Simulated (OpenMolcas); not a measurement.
# Pd⁵⁺ among point charges: CASSCF and CASPT2 levels and susceptibility, part 2 of 2

Aim: the splitting of the states of Pd⁵⁺ in the field of 6 point charges, its lowest levels with spin-orbit coupling and its magnetic susceptibility.

OpenMolcas 26.06; ANO-RCC-VDZP, DKH2, active space 5 electrons in 5 orbitals (4d), orbitals: per spin and parity. Surroundings: 6 point charges of -1.7 e arranged as a trigonal antiprism (D3d), 1.93 Å from the ion, with a polar angle of 55.8° against the regular 54.74°. Earlier steps stand in the parts before.

## (7) CASPT2: IPEA 0.25, imaginary shift 0.1 (closed shells correlated: 4s 4p)

File a.inp:

```
>>> COPY JOB001 $Project.JobIph
&CASPT2
Multistate=1 1
Frozen=8 6
IPEA=0.25
Imaginary=0.1
MaxIter=60
WThr=0.0 0.3 0.05
PrWF=0.5
NoMix
>>> COPY JOB002 $Project.JobIph
&CASPT2
Multistate=24 1 2 3 4 5 6 7 8 9 10 11 12 13 14 15 16 17 18 19 20 21 22
23 24
NoMult
Frozen=8 6
IPEA=0.25
Imaginary=0.1
MaxIter=60
WThr=0.0 0.3 0.05
PrWF=0.5
NoMix
>>> COPY JOB003 $Project.JobIph
&CASPT2
Multistate=75 1 2 3 4 5 6 7 8 9 10 11 12 13 14 15 16 17 18 19 20 21 22
23 24 25 26 27 28 29 30 31 32 33 34 35 36 37 38 39 40 41 42 43 44 45 46
47 48 49 50 51 52 53 54 55 56 57 58 59 60 61 62 63 64 65 66 67 68 69 70
71 72 73 74 75
NoMult
Frozen=8 6
IPEA=0.25
Imaginary=0.1
MaxIter=60
WThr=0.0 0.3 0.05
PrWF=0.5
NoMix
```

Standard output:

```text
Orbital specifications:
      -----------------------

      Symmetry species                           1   2
                                                ag  au
      Frozen orbitals                            8   6
      Inactive orbitals                          1   3
      Active orbitals                            5   0
      Secondary orbitals                         7  13
      Deleted orbitals                           0   0
      Number of basis functions                 21  22
Type of calculation                        SS-CASPT2
      Fock operator                              state-specific
      IPEA shift                                 0.25
      Real shift                                 0.00
      Imaginary shift                            0.10
      The input orbitals will be transformed to quasi-canonical
Reference energy:       -5049.9086446001
      E2 (Non-variational):      -0.2166248616
      Shift correction:          -0.0000755851
      E2 (Variational):          -0.2167004467
      Total energy:           -5050.1253450468
      Residual norm:              0.0000000265
      Reference weight:           0.96215
      Contributions to the CASPT2 correlation energy
      Active & Virtual Only:         -0.0461561219
      One Inactive Excited:          -0.1113022317
      Two Inactive Excited:          -0.0591665080
::    CASPT2 Root  1     Total energy:  -5050.12534505
Orbital specifications:
      -----------------------

      Symmetry species                           1   2
                                                ag  au
      Frozen orbitals                            8   6
      Inactive orbitals                          1   3
      Active orbitals                            5   0
      Secondary orbitals                         7  13
      Deleted orbitals                           0   0
      Number of basis functions                 21  22
Type of calculation                        SS-CASPT2
      Fock operator                              state-specific
      IPEA shift                                 0.25
      Real shift                                 0.00
      Imaginary shift                            0.10
      The input orbitals will be transformed to quasi-canonical
Reference energy:       -5049.7695620066
      E2 (Non-variational):      -0.2249644260
      Shift correction:          -0.0000793164
      E2 (Variational):          -0.2250437424
      Total energy:           -5049.9946057490
      Residual norm:              0.0000006359
      Reference weight:           0.96078
      Contributions to the CASPT2 correlation energy
      Active & Virtual Only:         -0.0482066169
      One Inactive Excited:          -0.1151281617
      Two Inactive Excited:          -0.0616296474
Reference energy:       -5049.7695620045
      E2 (Non-variational):      -0.2249080678
      Shift correction:          -0.0000792918
      E2 (Variational):          -0.2249873596
      Total energy:           -5049.9945493641
      Residual norm:              0.0000006329
      Reference weight:           0.96079
      Contributions to the CASPT2 correlation energy
      Active & Virtual Only:         -0.0482331168
      One Inactive Excited:          -0.1150419540
      Two Inactive Excited:          -0.0616329970
::    CASPT2 Root  1     Total energy:  -5049.99460575
::    CASPT2 Root  2     Total energy:  -5049.99454936
::    CASPT2 Root  3     Total energy:  -5049.99480071
::    CASPT2 Root  4     Total energy:  -5049.98623249
::    CASPT2 Root  5     Total energy:  -5049.98637625
::    CASPT2 Root  6     Total energy:  -5049.98540865
::    CASPT2 Root  7     Total energy:  -5049.98335463
::    CASPT2 Root  8     Total energy:  -5049.98344142
::    CASPT2 Root  9     Total energy:  -5049.98326491
::    CASPT2 Root 10     Total energy:  -5049.96043072
::    CASPT2 Root 11     Total energy:  -5049.96051870
::    CASPT2 Root 12     Total energy:  -5049.96040248
::    CASPT2 Root 13     Total energy:  -5049.95597905
::    CASPT2 Root 14     Total energy:  -5049.95577054
::    CASPT2 Root 15     Total energy:  -5049.95092376
::    CASPT2 Root 16     Total energy:  -5049.95127155
::    CASPT2 Root 17     Total energy:  -5049.95115982
::    CASPT2 Root 18     Total energy:  -5049.89553909
::    CASPT2 Root 19     Total energy:  -5049.89384254
::    CASPT2 Root 20     Total energy:  -5049.89377539
::    CASPT2 Root 21     Total energy:  -5049.89346698
::    CASPT2 Root 22     Total energy:  -5049.88697257
::    CASPT2 Root 23     Total energy:  -5049.88569122
::    CASPT2 Root 24     Total energy:  -5049.88565431
Orbital specifications:
      -----------------------

      Symmetry species                           1   2
                                                ag  au
      Frozen orbitals                            8   6
      Inactive orbitals                          1   3
      Active orbitals                            5   0
      Secondary orbitals                         7  13
      Deleted orbitals                           0   0
      Number of basis functions                 21  22
Type of calculation                        SS-CASPT2
      Fock operator                              state-specific
      IPEA shift                                 0.25
      Real shift                                 0.00
      Imaginary shift                            0.10
      The input orbitals will be transformed to quasi-canonical
Reference energy:       -5049.7099303206
      E2 (Non-variational):      -0.2232059305
      Shift correction:          -0.0000762348
      E2 (Variational):          -0.2232821652
      Total energy:           -5049.9332124858
      Residual norm:              0.0000003139
      Reference weight:           0.96164
      Contributions to the CASPT2 correlation energy
      Active & Virtual Only:         -0.0447180233
      One Inactive Excited:          -0.1205281246
      Two Inactive Excited:          -0.0579597826
Reference energy:       -5049.7098875478
      E2 (Non-variational):      -0.2233460309
      Shift correction:          -0.0000764978
      E2 (Variational):          -0.2234225287
      Total energy:           -5049.9333100765
      Residual norm:              0.0000003191
      Reference weight:           0.96158
      Contributions to the CASPT2 correlation energy
      Active & Virtual Only:         -0.0447997857
      One Inactive Excited:          -0.1205687437
      Two Inactive Excited:          -0.0579775015
::    CASPT2 Root  1     Total energy:  -5049.93321249
::    CASPT2 Root  2     Total energy:  -5049.93331008
::    CASPT2 Root  3     Total energy:  -5049.93319767
::    CASPT2 Root  4     Total energy:  -5049.92752011
::    CASPT2 Root  5     Total energy:  -5049.92549116
::    CASPT2 Root  6     Total energy:  -5049.92558340
::    CASPT2 Root  7     Total energy:  -5049.92530564
::    CASPT2 Root  8     Total energy:  -5049.92339391
::    CASPT2 Root  9     Total energy:  -5049.92343347
::    CASPT2 Root 10     Total energy:  -5049.92288578
::    CASPT2 Root 11     Total energy:  -5049.91995521
::    CASPT2 Root 12     Total energy:  -5049.92006564
::    CASPT2 Root 13     Total energy:  -5049.91675933
::    CASPT2 Root 14     Total energy:  -5049.91042438
::    CASPT2 Root 15     Total energy:  -5049.90999550
::    CASPT2 Root 16     Total energy:  -5049.90998736
::    CASPT2 Root 17     Total energy:  -5049.90593374
::    CASPT2 Root 18     Total energy:  -5049.90592922
::    CASPT2 Root 19     Total energy:  -5049.89907403
::    CASPT2 Root 20     Total energy:  -5049.89804273
::    CASPT2 Root 21     Total energy:  -5049.89813825
::    CASPT2 Root 22     Total energy:  -5049.88998057
::    CASPT2 Root 23     Total energy:  -5049.88926836
::    CASPT2 Root 24     Total energy:  -5049.88907544
::    CASPT2 Root 25     Total energy:  -5049.88382090
::    CASPT2 Root 26     Total energy:  -5049.87924239
::    CASPT2 Root 27     Total energy:  -5049.87934028
::    CASPT2 Root 28     Total energy:  -5049.87856139
::    CASPT2 Root 29     Total energy:  -5049.87739963
::    CASPT2 Root 30     Total energy:  -5049.87701746
```

Time for this run: 6.4 s (1 thread of Arm Neoverse V1, shared host).

SS-CASPT2: lowest energy less the reference's lowest, -0.2167 hartree; reference weights 0.953 to 0.962.

States without spin-orbit coupling:

| state | degeneracy | E (cm-1) | free-ion L (%) |
| --- | --- | --- | --- |
| 6A1 | 1 | 0 | S (100) |
| 4A2 | 1 | 28651 | G (77) |
| 4E | 2 | 28700 | G (77) |
| 4E | 2 | 30516 | G (97) |
| 4A1 | 1 | 30712 | G (98) |
| 4E | 2 | 31154 | G (100) |
| 4A1 | 1 | 31183 | G (100) |
| 4E | 2 | 36185 | D (93) |
| 4A1 | 1 | 36201 | D (94) |
| 4E | 2 | 37194 | D (60) |
| 4E | 2 | 38217 | P (47) |
| 4A2 | 1 | 38281 | P (77) |
| 2E | 2 | 42159 | I (66) |
| 2A1 | 1 | 42168 | I (67) |
| 2A2 | 1 | 43418 | I (82) |
| 2E | 2 | 43853 | I (86) |
| 2A2 | 1 | 43904 | I (86) |
| 2E | 2 | 44319 | I (87) |
| 2A1 | 1 | 44435 | I (88) |
| 2E | 2 | 45066 | I (95) |
| 2A1 | 1 | 45779 | I (100) |
| 2A1 | 1 | 47170 | D (50) |
| 2E | 2 | 47265 | D (49) |
| 2E | 2 | 48156 | D (77) |

With spin-orbit coupling:

| E (cm-1) | Degeneracy | Label | 2S+1 | g |
| --- | --- | --- | --- | --- |
| 0 | 2 | E1/2 | 6 | 1.40 5.69 5.69 |
| 1 | 2 | E3/2 | 6 | 0.00 0.00 5.99 |
| 1 | 2 | E1/2 | 6 | 0.30 0.30 9.38 |
| 27620 | 2 | E1/2 | 4 | 1.48 2.72 2.72 |
| 28250 | 2 | E3/2 | 4 | 0.00 0.00 3.72 |
| 28370 | 2 | E1/2 | 4 | 0.31 0.31 4.09 |
| 28450 | 2 | E1/2 | 4 | 1.46 1.62 1.62 |
| 28500 | 2 | E3/2 | 4 | 0.00 0.00 2.37 |
| 29010 | 2 | E1/2 | 4 | 2.29 2.54 2.54 |
| 29750 | 2 | E1/2 | 4 | 1.68 2.01 2.01 |
| 30230 | 2 | E1/2 | 4 | 2.25 3.67 3.67 |
| 30340 | 2 | E3/2 | 4 | 0.00 0.00 5.87 |
| 30770 | 2 | E1/2 | 4 | 2.01 2.01 8.24 |
| 30870 | 2 | E3/2 | 4 | 0.00 0.00 1.70 |
| 30910 | 2 | E1/2 | 4 | 2.02 3.58 3.58 |
| 30940 | 2 | E1/2 | 4 | 2.49 3.30 3.30 |
| 30990 | 2 | E3/2 | 4 | 0.00 0.00 5.36 |
| 31040 | 2 | E1/2 | 4 | 1.31 2.83 2.83 |
| 31300 | 2 | E1/2 | 4 | 0.09 0.09 2.28 |
| 31320 | 2 | E3/2 | 4 | 0.00 0.00 4.07 |
| 31370 | 2 | E1/2 | 4 | 3.14 3.43 3.43 |
| 34030 | 2 | E3/2 | 4 | 0.00 0.00 3.65 |
| 34050 | 2 | E1/2 | 4 | 1.10 1.10 2.55 |
| 35000 | 2 | E1/2 | 4 | 0.76 0.76 3.36 |

Powder χT (cm³ K/mol): 4.31 at 2 K, 4.35 at 5 K, 4.35 at 10 K, 4.36 at 20 K, 4.36 at 50 K, 4.36 at 100 K, 4.36 at 150 K, 4.36 at 200 K, 4.36 at 250 K, 4.36 at 300 K.

## (8) The methods side by side

A. CASSCF
B. SS-CASPT2, IPEA 0.25, imaginary shift 0.1 (closed shells correlated: 4s 4p)

| method | ground state | first gap with spin-orbit (cm-1) | χT at 300 K |
| --- | --- | --- | --- |
| A | 6A1 | 1.1 | 4.36 |
| B | 6A1 | 0.6 | 4.36 |

## (9) Outcome

The summary covers parts 1 to 2.

```
                 quantity                                                                        value
                   method  SS-CASPT2, IPEA 0.25, imaginary shift 0.1 (closed shells correlated: 4s 4p)
   spin-free ground state                                              6A1, 1-fold in its orbital part
             lowest level                                            2-fold E1/2, g = 1.40, 5.69, 5.69
               next level                                                                     0.6 cm⁻¹
              χT at 300 K                                                               4.36 cm³ K/mol
effective moment at 300 K                                                                      5.90 μB
```

Cost by method:

| method | time of its own steps | time with the reference |
| --- | --- | --- |
| A. CASSCF | 24 s | 24 s |
| B. SS-CASPT2, IPEA 0.25, imaginary shift 0.1, +4s 4p | 6.4 s | 31 s |

Times are of one thread on a shared host.

**Reading.** The spin-free ground state (6A1) comes to 100 % from free-ion S terms and keeps the highest spin of the shell. χT at 300 K is 4.36, against 4.39 cm³ K/mol for the spin alone, as a half-filled shell (L = 0) has no orbital moment. An active space of the d shell alone favours high spin; real ions in strong fields can be low spin. CASPT2 does not keep the components of a term degenerate, and the means are used. The field of point charges can differ much from that of real complexes. With metal d orbitals alone active, the gaps between spin states are rough; where two lie within a few thousand cm-1, their order is open. Point charges carry no covalency, so the field is a model and not that of real ligands.
